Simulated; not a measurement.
# Lu2Pt: from a guess to a relaxed structure

The task: take a trial cell of Lu2Pt to zero force and stress.

Method: DFT PBE, scalar-relativistic, plane waves, PAW.

**1. The system as given**

Symmetry: Fm-3m, No. 225, cubic system. Conventional cell: a = 6.958 Å, b = 6.958 Å, c = 6.958 Å, α = 90.00°, β = 90.00°, γ = 90.00°. Around Lu (site symmetry -43m) lie 4 Pt at 3.01 Å. Pt (site symmetry m-3m) has 8 Lu at 3.01 Å as nearest neighbours.

As a file:

```
CELL_PARAMETERS angstrom
0.00000 3.47925 3.47925
3.47925 0.00000 3.47925
3.47925 3.47925 0.00000
ATOMIC_POSITIONS crystal
Lu 0.75000 0.75000 0.75000
Lu 0.25000 0.25000 0.25000
Pt 0.00000 0.00000 0.00000
```

The cell is invented: species swapped into a database cell of Ca2Pb (Fm-3m, No. 225), with Lu on the Ca sites and Pt on the Pb sites. Its size is a rough estimate.

**2. The guess as it stands, on a coarse mesh**

The input, input.yaml:

```yaml
crystal:
  lattice:
    - [0.0, 3.47924624, 3.47924624]
    - [3.47924624, 0.0, 3.47924624]
    - [3.47924624, 3.47924624, 0.0]
  atoms:
    - { symbol: Lu, position: [0.75, 0.75, 0.75] }
    - { symbol: Lu, position: [0.25, 0.25, 0.25] }
    - { symbol: Pt, position: [0.0, 0.0, 0.0] }
basis:
  ecutwfc: 420
kpoints:
  mp_grid: { grid: [4, 4, 4] }
hamiltonian:
  xc: pbe
scf:
  occupations: { method: gaussian, width: 0.1 }
  lower_state_search: "off"
output:
  forces: true
  stress: true
  eigenvalues: true
```

Run with:

```
$ dft run input.yaml --threads 1 --pin off --max-ram 2048MiB --backend cpu --events-out ev --progress --plain --runs-dir out
```

What it wrote, cut to the lines that bear on the results:

```text
[...]
SCF converged after 6 iterations
Free energy (F): -41990.426155 eV
[...]
E sigma→0 (E₀):  -41990.420866 eV
Entropy (-TS):   -0.010577 eV (-3.526 meV/atom)
Fermi energy:    13.522716 eV
[...]
--- Forces (eV/Å), atoms counted from 1 ---
  atom   1  Lu     0.00000000     0.00000000     0.00000000
  atom   2  Lu     0.00000000    -0.00000000     0.00000000
  atom   3  Pt    -0.00000000     0.00000000     0.00000000
[...]
--- Stress (GPa, compression-positive) ---
       -6.139195      -0.000000      -0.000000
       -0.000000      -6.139195      -0.000000
       -0.000000       0.000000      -6.139195
  P = ⅓ Tr σ = -6.1392 GPa (-61.392 kbar)
--- Band table (eV; the first three rows and the last of 8) ---
[...]
```

Wall time 1.1 s (1 thread of Intel Xeon 6975P-C (Granite Rapids), shared host); peak memory 0.4 GiB.

Read-out: pressure -6.1 GPa, largest force 0.00 eV/Å, gap on this mesh none (metal). A cheap, loose relaxation comes first.

**3. A loose first relaxation**

input.yaml: that of step 2 with these lines changed.

```diff
@@ -22 +22,6 @@
   eigenvalues: true
+relax:
+  adjacent_minimum: "off"
+  f_tol: 0.04
+  max_steps: 70
+  cell: { stress_tol: 0.4 }
```

Run with:

```
$ dft run input.yaml --threads 1 --pin off --max-ram 2048MiB --backend cpu --events-out ev --progress --plain --runs-dir out
```

What it wrote:

```text
Warning: RAYON_NUM_THREADS=1 ignored (pool sized by the plan → 1); use --threads N
Engine: dft, x86_64-unknown-linux-gnu
Pseudopotentials: kind: paw
Pseudopotential: Lu, paw, valence charge 25, recommended cutoff 420 eV (normal), Lu.paw
Pseudopotential: Pt, paw, valence charge 18, recommended cutoff 420 eV (normal), Pt.paw
Functional definition: PBE
  parameter kappa = 0.804
  parameter beta = 0.06672455060314922
  exchange = pbe_x(kappa = kappa, mu = beta*pi^2/3)
  correlation = pbe_c(beta = beta)
Crystal: 3 atoms, lattice volume = 84.234 Å³
Basis set: ecut = 420 eV, 1639 PW (Γ), exchange–correlation on 72×72×72 points (8 copies of the dense FFT grid, shifted against one another)
Bands: 41, of which v1, the nominal top of the filled ones, is band 34 counted from 1 (33 counted from 0)
Symmetry: 48 space group operations
Space group: Fm-3m (ITA 225), of the structure as read, at distance tolerance 4.4e-5 Å
k-points: 8 of 64
Non-local potential: Lu, projectors of the file, l = 0: 3, l = 1: 2, l = 2: 2, l = 3: 3
Non-local potential: Pt, projectors of the file, l = 0: 3, l = 1: 2, l = 2: 2, l = 3: 1
PAW form: soft (Blöchl's): semilocal exchange-correlation on the pseudo side does not see the compensation charge
PAW one-centre angular grid: Lu, 590 points (default); XC on 64 Gauss nodes
PAW one-centre angular grid: Pt, 590 points (default); XC on 64 Gauss nodes
Initial density: superposition of atomic densities (neutral atoms: chi_scale 0, normalization atom), corrected by the library's trained network
Initial wavefunctions: pseudopotential atomic-orbital guess
Functional: x = pbe(κ = 0.804, μ = 0.2195149727645171), c = pbe(β = 0.06672455060314922)
SCF iter   1: F=—  HF=-41990.427917 eV  |F-HF|=—  |Δ(HF+E_count)|=         —  Δρ=2.88e-3  dr2=8.58e-3  ethr=1.77e-3  ⟨swp⟩=5.1  Hψ=1441  notcnv=0
preconditioner: auto → LDOS  [insulator: Δε(μ)=0.348 eV  Ē_g=11.652 eV  σ=0.100 eV  W_gap=0.68  n_scr=26 (ndim 8)  ℏωp=30.3 eV  f_vac=0.047  D(μ)=2.13/eV (n_scr^D=14)  ε∞_Penn≈7.8  β→1.0]
SCF iter   2: F=—  HF=-41990.432979 eV  |F-HF|=—  |Δ(HF+E_count)|=   5.06e-3  Δρ=5.31e-3  dr2=3.99e-2  ethr=1.26e-5  ⟨swp⟩=3.0  Hψ=930  notcnv=0
SCF iter   3: F=—  HF=-41990.426472 eV  |F-HF|=—  |Δ(HF+E_count)|=   6.51e-3  Δρ=1.21e-3  dr2=1.92e-3  ethr=1.26e-5  ⟨swp⟩=2.0  Hψ=590  notcnv=0
SCF iter   4: F=—  HF=-41990.426177 eV  |F-HF|=—  |Δ(HF+E_count)|=   2.95e-4  Δρ=1.42e-4  dr2=2.25e-5  ethr=2.83e-6  ⟨swp⟩=2.0  Hψ=583  notcnv=0
SCF iter   5: F=—  HF=-41990.426168 eV  |F-HF|=—  |Δ(HF+E_count)|=   9.40e-6  Δρ=1.32e-4  dr2=1.16e-5  ethr=3.30e-8  ⟨swp⟩=3.0  Hψ=690  notcnv=0
SCF iter   6: F=-41990.426155 eV  HF=-41990.426155 eV  |F-HF|=2.51e-8  |Δ(HF+E_count)|=   1.29e-5  Δρ=1.06e-5  dr2=6.96e-8  ethr=1.47e-10  ⟨swp⟩=11.6  Hψ=2569  notcnv=0
SCF 1 converged in 6 iterations: F = -41990.426155 eV  dr2 = 6.96e-8
relax step   1: F+E_penalty+E_count = -41990.42615474 eV  Δ(F+E_penalty+E_count) = +0.000e0 eV  max|allowed force component| = 3.701e-17 eV/Å  Δτ_max = 0.0000 Å  P = -6.139 GPa  Ω = 84.234 Å³  (6 SCF iters, dr2 threshold 1.00e-7 eV, accepted)
Crystal: 3 atoms, lattice volume = 72.505 Å³
Basis set: ecut = 420 eV, 1411 PW (Γ), exchange–correlation on 72×72×72 points (8 copies of the dense FFT grid, shifted against one another)
Initial density: handed on by an earlier stage of this run
Initial wavefunctions: those handed on with the density
iter 1 solved again at ethr=1.84e-3 eV; its pass at ethr=3.10e-3 eV (dr2=1.25e0 eV) is discarded
SCF iter   1: F=—  HF=-41990.708033 eV  |F-HF|=—  |Δ(HF+E_count)|=         —  Δρ=2.93e-2  dr2=1.25e0  ethr=1.84e-3  ⟨swp⟩=1.2  Hψ=2143  notcnv=0
preconditioner: auto → LDOS  [insulator: Δε(μ)=0.327 eV  Ē_g=11.850 eV  σ=0.100 eV  W_gap=0.70  n_scr=26 (ndim 8)  ℏωp=32.6 eV  f_vac=0.032  D(μ)=2.26/eV (n_scr^D=14)  ε∞_Penn≈8.6  β→1.0]
SCF iter   2: F=—  HF=-41991.356254 eV  |F-HF|=—  |Δ(HF+E_count)|=   6.48e-1  Δρ=6.29e-2  dr2=4.30e0  ethr=1.84e-3  ⟨swp⟩=4.1  Hψ=822  notcnv=0  recentre
SCF iter   3: F=—  HF=-41990.497636 eV  |F-HF|=—  |Δ(HF+E_count)|=   8.59e-1  Δρ=2.24e-3  dr2=4.03e-3  ethr=1.84e-3  ⟨swp⟩=3.4  Hψ=727  notcnv=0  defer=11
SCF iter   4: F=—  HF=-41990.494773 eV  |F-HF|=—  |Δ(HF+E_count)|=   2.86e-3  Δρ=1.06e-3  dr2=8.85e-4  ethr=5.93e-6  ⟨swp⟩=2.8  Hψ=747  notcnv=0  defer=11
SCF iter   5: F=—  HF=-41990.495154 eV  |F-HF|=—  |Δ(HF+E_count)|=   3.81e-4  Δρ=9.85e-4  dr2=4.08e-4  ethr=1.30e-6  ⟨swp⟩=3.0  Hψ=716  notcnv=0  defer=11
SCF iter   6: F=—  HF=-41990.494608 eV  |F-HF|=—  |Δ(HF+E_count)|=   5.46e-4  Δρ=2.92e-4  dr2=8.80e-5  ethr=6.01e-7  ⟨swp⟩=3.0  Hψ=712  notcnv=0  defer=11
SCF iter   7: F=—  HF=-41990.494583 eV  |F-HF|=—  |Δ(HF+E_count)|=   2.54e-5  Δρ=5.97e-5  dr2=3.62e-6  ethr=1.29e-7  ⟨swp⟩=2.0  Hψ=587  notcnv=0  defer=11
SCF iter   8: F=-41990.494583 eV  HF=-41990.494583 eV  |F-HF|=1.47e-7  |Δ(HF+E_count)|=   5.45e-7  Δρ=1.32e-5  dr2=2.10e-7  ethr=4.41e-10  ⟨swp⟩=13.0  Hψ=2249  notcnv=0
SCF 2 converged in 8 iterations: F = -41990.494583 eV  dr2 = 2.10e-7
relax step   2: F+E_penalty+E_count = -41990.49458309 eV  Δ(F+E_penalty+E_count) = -6.843e-2 eV  max|allowed force component| = 1.369e-17 eV/Å  Δτ_max = 0.0000 Å  P = +5.968 GPa  Ω = 72.505 Å³  energy of the carried Pulay correction = +3.844e-3 eV  (8 SCF iters, dr2 threshold 3.00e-7 eV, accepted)
Crystal: 3 atoms, lattice volume = 77.848 Å³
Basis set: ecut = 420 eV, 1471 PW (Γ), exchange–correlation on 72×72×72 points (8 copies of the dense FFT grid, shifted against one another)
iter 1 solved again at ethr=4.25e-4 eV; its pass at ethr=3.10e-3 eV (dr2=2.89e-1 eV) is discarded
SCF iter   1: F=—  HF=-41990.627587 eV  |F-HF|=—  |Δ(HF+E_count)|=         —  Δρ=1.34e-2  dr2=2.92e-1  ethr=4.25e-4  ⟨swp⟩=2.1  Hψ=2108  notcnv=0
preconditioner: auto → LDOS  [insulator: Δε(μ)=0.405 eV  Ē_g=11.695 eV  σ=0.100 eV  W_gap=0.68  n_scr=26 (ndim 8)  ℏωp=31.5 eV  f_vac=0.049  D(μ)=2.08/eV (n_scr^D=14)  ε∞_Penn≈8.3  β→1.0]
SCF iter   2: F=—  HF=-41990.820711 eV  |F-HF|=—  |Δ(HF+E_count)|=   1.93e-1  Δρ=3.49e-2  dr2=1.57e0  ethr=4.25e-4  ⟨swp⟩=3.9  Hψ=785  notcnv=0  recentre
SCF iter   3: F=—  HF=-41990.575735 eV  |F-HF|=—  |Δ(HF+E_count)|=   2.45e-1  Δρ=2.42e-3  dr2=1.06e-2  ethr=4.25e-4  ⟨swp⟩=2.9  Hψ=722  notcnv=0  defer=9
SCF iter   4: F=—  HF=-41990.573112 eV  |F-HF|=—  |Δ(HF+E_count)|=   2.62e-3  Δρ=4.86e-4  dr2=1.69e-4  ethr=1.56e-5  ⟨swp⟩=2.6  Hψ=679  notcnv=0  defer=9
SCF iter   5: F=—  HF=-41990.573243 eV  |F-HF|=—  |Δ(HF+E_count)|=   1.31e-4  Δρ=4.33e-4  dr2=1.04e-4  ethr=2.48e-7  ⟨swp⟩=3.0  Hψ=736  notcnv=0  defer=11
SCF iter   6: F=—  HF=-41990.573119 eV  |F-HF|=—  |Δ(HF+E_count)|=   1.24e-4  Δρ=1.02e-4  dr2=6.66e-6  ethr=1.53e-7  ⟨swp⟩=3.0  Hψ=744  notcnv=0  defer=11
SCF iter   7: F=—  HF=-41990.573117 eV  |F-HF|=—  |Δ(HF+E_count)|=   1.97e-6  Δρ=2.71e-5  dr2=3.64e-7  ethr=9.80e-9  ⟨swp⟩=3.1  Hψ=808  notcnv=0  defer=11
SCF iter   8: F=-41990.573117 eV  HF=-41990.573117 eV  |F-HF|=6.49e-9  |Δ(HF+E_count)|=   2.60e-8  Δρ=4.23e-6  dr2=1.54e-8  ethr=4.41e-10  ⟨swp⟩=12.6  Hψ=1882  notcnv=0
SCF 3 converged in 8 iterations: F = -41990.573117 eV  dr2 = 1.54e-8
relax step   3: F+E_penalty+E_count = -41990.57311713 eV  Δ(F+E_penalty+E_count) = -7.853e-2 eV  max|allowed force component| = 2.467e-17 eV/Å  Δτ_max = 0.0000 Å  P = -0.743 GPa  Ω = 77.848 Å³  energy of the carried Pulay correction = +2.024e-3 eV  (8 SCF iters, dr2 threshold 3.00e-7 eV, accepted)
Crystal: 3 atoms, lattice volume = 77.218 Å³
Basis set: ecut = 420 eV, 1459 PW (Γ), exchange–correlation on 72×72×72 points (8 copies of the dense FFT grid, shifted against one another)
iter 1 solved again at ethr=5.48e-6 eV; its pass at ethr=3.10e-3 eV (dr2=3.73e-3 eV) is discarded
SCF iter   1: F=—  HF=-41990.575618 eV  |F-HF|=—  |Δ(HF+E_count)|=         —  Δρ=1.54e-3  dr2=3.84e-3  ethr=5.48e-6  ⟨swp⟩=2.0  Hψ=1490  notcnv=0
preconditioner: auto → LDOS  [insulator: Δε(μ)=0.424 eV  Ē_g=11.722 eV  σ=0.100 eV  W_gap=0.68  n_scr=26 (ndim 8)  ℏωp=31.6 eV  f_vac=0.044  D(μ)=2.09/eV (n_scr^D=14)  ε∞_Penn≈8.3  β→1.0]
SCF iter   2: F=—  HF=-41990.578129 eV  |F-HF|=—  |Δ(HF+E_count)|=   2.51e-3  Δρ=3.84e-3  dr2=1.85e-2  ethr=5.48e-6  ⟨swp⟩=2.8  Hψ=614  notcnv=0  recentre
SCF iter   3: F=—  HF=-41990.574960 eV  |F-HF|=—  |Δ(HF+E_count)|=   3.17e-3  Δρ=2.21e-4  dr2=7.72e-5  ethr=5.48e-6  ⟨swp⟩=2.6  Hψ=631  notcnv=0
SCF iter   4: F=—  HF=-41990.574939 eV  |F-HF|=—  |Δ(HF+E_count)|=   2.15e-5  Δρ=6.59e-5  dr2=3.24e-6  ethr=1.13e-7  ⟨swp⟩=2.8  Hψ=690  notcnv=0
SCF iter   5: F=—  HF=-41990.574939 eV  |F-HF|=—  |Δ(HF+E_count)|=   8.50e-7  Δρ=4.21e-5  dr2=8.13e-7  ethr=4.76e-9  ⟨swp⟩=3.0  Hψ=721  notcnv=0
SCF iter   6: F=-41990.574938 eV  HF=-41990.574938 eV  |F-HF|=5.52e-8  |Δ(HF+E_count)|=   1.10e-6  Δρ=9.81e-6  dr2=4.76e-8  ethr=4.41e-10  ⟨swp⟩=10.2  Hψ=1983  notcnv=0
SCF 4 converged in 6 iterations: F = -41990.574938 eV  dr2 = 4.76e-8
relax step   4: F+E_penalty+E_count = -41990.57493825 eV  Δ(F+E_penalty+E_count) = -1.821e-3 eV  max|allowed force component| = 3.701e-17 eV/Å  Δτ_max = 0.0000 Å  P = -0.072 GPa  Ω = 77.218 Å³  energy of the carried Pulay correction = +2.232e-3 eV  (6 SCF iters, dr2 threshold 3.00e-7 eV, accepted)
Basis set: ecut = 420 eV, 1459 PW (Γ), exchange–correlation on 64×64×64 points (8 copies of the dense FFT grid, shifted against one another)
Initial wavefunctions: pseudopotential atomic-orbital guess (no wavefunctions were taken with the density)
iter 1 solved again at ethr=5.45e-9 eV; its pass at ethr=3.10e-3 eV (dr2=3.70e-6 eV) is discarded
SCF iter   1: F=—  HF=-41990.572985 eV  |F-HF|=—  |Δ(HF+E_count)|=         —  Δρ=1.40e-4  dr2=2.27e-6  ethr=5.45e-9  ⟨swp⟩=5.8  Hψ=3120  notcnv=0
preconditioner: auto → LDOS  [insulator: Δε(μ)=0.423 eV  Ē_g=11.720 eV  σ=0.100 eV  W_gap=0.68  n_scr=26 (ndim 8)  ℏωp=31.6 eV  f_vac=0.046  D(μ)=2.09/eV (n_scr^D=14)  ε∞_Penn≈8.3  β→1.0]
SCF iter   2: F=—  HF=-41990.572990 eV  |F-HF|=—  |Δ(HF+E_count)|=   4.97e-6  Δρ=8.83e-5  dr2=3.85e-6  ethr=3.34e-9  ⟨swp⟩=3.5  Hψ=848  notcnv=0
SCF iter   3: F=—  HF=-41990.572982 eV  |F-HF|=—  |Δ(HF+E_count)|=   7.27e-6  Δρ=3.92e-5  dr2=7.81e-7  ethr=3.34e-9  ⟨swp⟩=3.4  Hψ=758  notcnv=0
SCF iter   4: F=—  HF=-41990.572982 eV  |F-HF|=—  |Δ(HF+E_count)|=   6.36e-7  Δρ=6.64e-6  dr2=4.21e-8  ethr=1.15e-9  ⟨swp⟩=3.1  Hψ=750  notcnv=0
SCF iter   5: F=—  HF=-41990.572982 eV  |F-HF|=—  |Δ(HF+E_count)|=   1.25e-9  Δρ=6.15e-6  dr2=4.48e-8  ethr=6.20e-11  ⟨swp⟩=2.5  Hψ=633  notcnv=0
SCF iter   6: F=-41990.572982 eV  HF=-41990.572982 eV  |F-HF|=7.28e-10  |Δ(HF+E_count)|=   7.48e-9  Δρ=8.07e-7  dr2=8.12e-10  ethr=2.82e-12  ⟨swp⟩=7.4  Hψ=1991  notcnv=0
SCF 5 converged in 6 iterations: F = -41990.572982 eV  dr2 = 8.12e-10
relax step   5: F+E_penalty+E_count = -41990.57298165 eV  Δ(F+E_penalty+E_count) = +1.957e-3 eV  max|allowed force component| = 5.243e-17 eV/Å  Δτ_max = 0.0000 Å  P = -0.085 GPa  Ω = 77.218 Å³  stress off target by 8.47e-2 GPa  SCF on the basis re-selected at this cell (its energy is not comparable with the rows above)  (6 SCF iters)
basis re-selected at this cell: Δ(F+E_penalty+E_count) = +1.957e-3 eV, ΔP = -0.013 GPa vs the last step (what re-selecting the basis moved, of the pressure what is left beyond the Pulay correction that the steps carried, after the strain that the cell walked since its last selection, with what the two solves' SCF thresholds leave and, on support functions, any second-order correction that the steps lacked; it is no measure of the basis error at this ecutwfc). The dense FFT grid was sized anew with the basis: this SCF ran on 32×32×32 points, the steps before it on 36×36×36, so part of this shift can come from that change (see relax.cell in the input reference). This SCF's stress stands 8.47e-2 GPa from its target on what of the cell is left free (relax.cell.stress_tol is 4.00e-1 GPa) and its largest allowed force component is 5.24e-17 eV/Å (relax.f_tol is 4.00e-2 eV/Å): within both
SCF converged after 6 iterations
Free energy (F): -41990.572982 eV
Harris-Foulkes:  -41990.572982 eV  (|F-HF|=7.28e-10)
Internal energy: -41990.562536 eV  (E = F + TS)
E sigma→0 (E₀):  -41990.567759 eV
Entropy (-TS):   -0.010445 eV (-3.482 meV/atom)
Fermi energy:    14.953275 eV
--- Per-component energies (eV) ---
  E_band       = -251.972785
  E_kinetic    = 1473.079796
  E_local      = -15806.748713  (includes V_loc(G=0)·N_el)
  E_nonlocal   = 1351.793929
  E_hartree    = 6567.818130
  E_xc         = -698.714314
  E_vxc        = -820.059470  (∫ρ·V_xc dr)
  E_paw        = -24202.989984  (= ΣΔE_a)
  E_vpaw       = 414.324682  (= ΣTr[D̂ρ^β])
  E_aug_tail   = 0.000273  (compensation charges beyond the density's cutoff)
  E_ewald      = -10674.801653
  E_smearing   = -0.010445  (= −TS)
  E_closure    = 0.000000  (closes the sum)
  Σ components = -41990.572982   (vs F -41990.572982, Δ=0.00e0)
--- Forces (eV/Å), atoms counted from 1 ---
  atom   1  Lu    -0.00000000     0.00000000    -0.00000000
  atom   2  Lu    -0.00000000    -0.00000000     0.00000000
  atom   3  Pt    -0.00000000     0.00000000     0.00000000
  max |Σ_I F_I| component: 9.25e-17 eV/Å
--- Stress (GPa, compression-positive) ---
       -0.084698       0.000000       0.000000
        0.000000      -0.084698       0.000000
        0.000000      -0.000000      -0.084698
  P = ⅓ Tr σ = -0.0847 GPa (-0.847 kbar)
--- Band table (eV; the first three rows and the last of 8) ---
  k-point 0: bands = ["-83.9099", "-41.5591", "-41.5195", "-38.1013", "-38.1013", "-38.1013", "-12.3645", "-12.3645", "-12.3645", "-12.1031", "-12.1031", "-12.1031", "7.8236", "9.6980", "9.6980", "9.6980", "9.7030", "9.7030", "9.7030", "9.7057", "9.7186", "9.7186", "9.7186", "9.7439", "9.7460", "9.7460", "9.7460", "10.9502", "10.9502", "11.3251", "11.3251", "11.3251", "14.0631", "14.0631", "14.0631", "16.3369", "16.3369", "19.1962", "20.3853", "20.3853", "20.3853"]
  k-point 1: bands = ["-83.9099", "-41.5538", "-41.5254", "-38.1013", "-38.1013", "-38.1005", "-12.3289", "-12.3276", "-12.3276", "-12.1538", "-12.1429", "-12.1429", "8.5926", "9.6695", "9.6796", "9.6796", "9.7009", "9.7009", "9.7049", "9.7095", "9.7120", "9.7120", "9.7275", "9.7284", "9.7313", "9.7313", "9.7399", "11.1119", "11.1119", "11.1806", "11.2839", "11.2839", "13.2882", "14.5632", "14.5632", "16.4757", "16.4757", "18.4093", "19.0951", "19.0951", "19.6008"]
  k-point 2: bands = ["-83.9099", "-41.5405", "-41.5392", "-38.1014", "-38.1014", "-38.0996", "-12.2547", "-12.2427", "-12.2403", "-12.2403", "-12.2331", "-12.2331", "9.5095", "9.6531", "9.6589", "9.6589", "9.7017", "9.7039", "9.7039", "9.7083", "9.7083", "9.7152", "9.7152", "9.7235", "9.7261", "9.7264", "10.0234", "11.1915", "11.1915", "11.2273", "11.3389", "11.3389", "12.0037", "15.1927", "15.1927", "16.9043", "17.2114", "17.2114", "17.4902", "17.4902", "18.4704"]
  k-point 7: bands = ["-83.9099", "-41.5400", "-41.5400", "-38.1015", "-38.1002", "-38.1002", "-12.4260", "-12.4122", "-12.2381", "-12.2381", "-12.0666", "-12.0611", "9.6308", "9.6308", "9.6319", "9.6446", "9.6512", "9.6819", "9.6883", "9.7082", "9.7082", "9.7325", "9.7325", "9.7349", "9.7534", "9.7564", "10.7404", "10.7404", "10.9074", "11.0136", "11.3220", "11.5952", "13.4871", "13.4871", "15.2008", "16.3159", "16.3159", "16.3797", "18.0473", "18.5755", "18.5755"]
--- Relaxed structure (4 steps of the walk, 4 accepted, 1 SCFs on fresh bases) ---
  F+E_penalty+E_count = -41990.57298165 eV   max|allowed force component| = 5.243e-17 eV/Å   (the final SCF, on the basis selected at the relaxed cell)
  cell:  # Å, volume = 77.2179 Å³
    - [-6.623983642764266e-34, 3.379839590711143, 3.379839590711143]
    - [3.379839590711143, -5.159064183306786e-34, 3.379839590711143]
    - [3.379839590711143, 3.379839590711143, -1.6480343918896668e-34]
  atoms:
    - { symbol: Lu, position: [0.75, 0.75, 0.75] }
    - { symbol: Lu, position: [0.24999999999999997, 0.24999999999999997, 0.24999999999999997] }
    - { symbol: Pt, position: [-7.032270483672905e-35, 7.993291390221987e-35, 1.2341910992356581e-34] }
```

Wall time 6.1 s (1 thread of Intel Xeon 6975P-C (Granite Rapids), shared host); peak memory 0.42 GiB.

Step by step:

| step | E - E(step 1) (eV/cell) | largest force component (eV/Å) | pressure (GPa) | volume (Å³) |
| --- | --- | --- | --- | --- |
| 1 | 0.0000 | 0.0000 | -6.14 | 84.23 |
| 2 | -0.0684 | 0.0000 | 5.97 | 72.51 |
| 3 | -0.1470 | 0.0000 | -0.74 | 77.85 |
| 4 | -0.1488 | 0.0000 | -0.07 | 77.22 |
| 5 | -0.1468 | 0.0000 | -0.08 | 77.22 |

Step 1 is the start. Step 5 repeats the geometry before it on a plane-wave basis chosen anew for that cell, so its energy need not be comparable with the rows above.

Lengths and angles in the start's conventional setting:

|  | before | after | change |
| --- | --- | --- | --- |
| a (Å) | 6.958 | 6.760 | -2.9 % |
| b (Å) | 6.958 | 6.760 | -2.9 % |
| c (Å) | 6.958 | 6.760 | -2.9 % |
| volume (Å³/atom) | 28.08 | 25.74 | -8.3 % |
| shortest distance (Å) | 3.013 | 2.927 | -2.9 % |
| space group (0.01 Å) | Fm-3m | Fm-3m | same |

Forces and stress were held to the start's 48 operations: a distortion of lower symmetry was not tested.

[end of part 1 of 2]
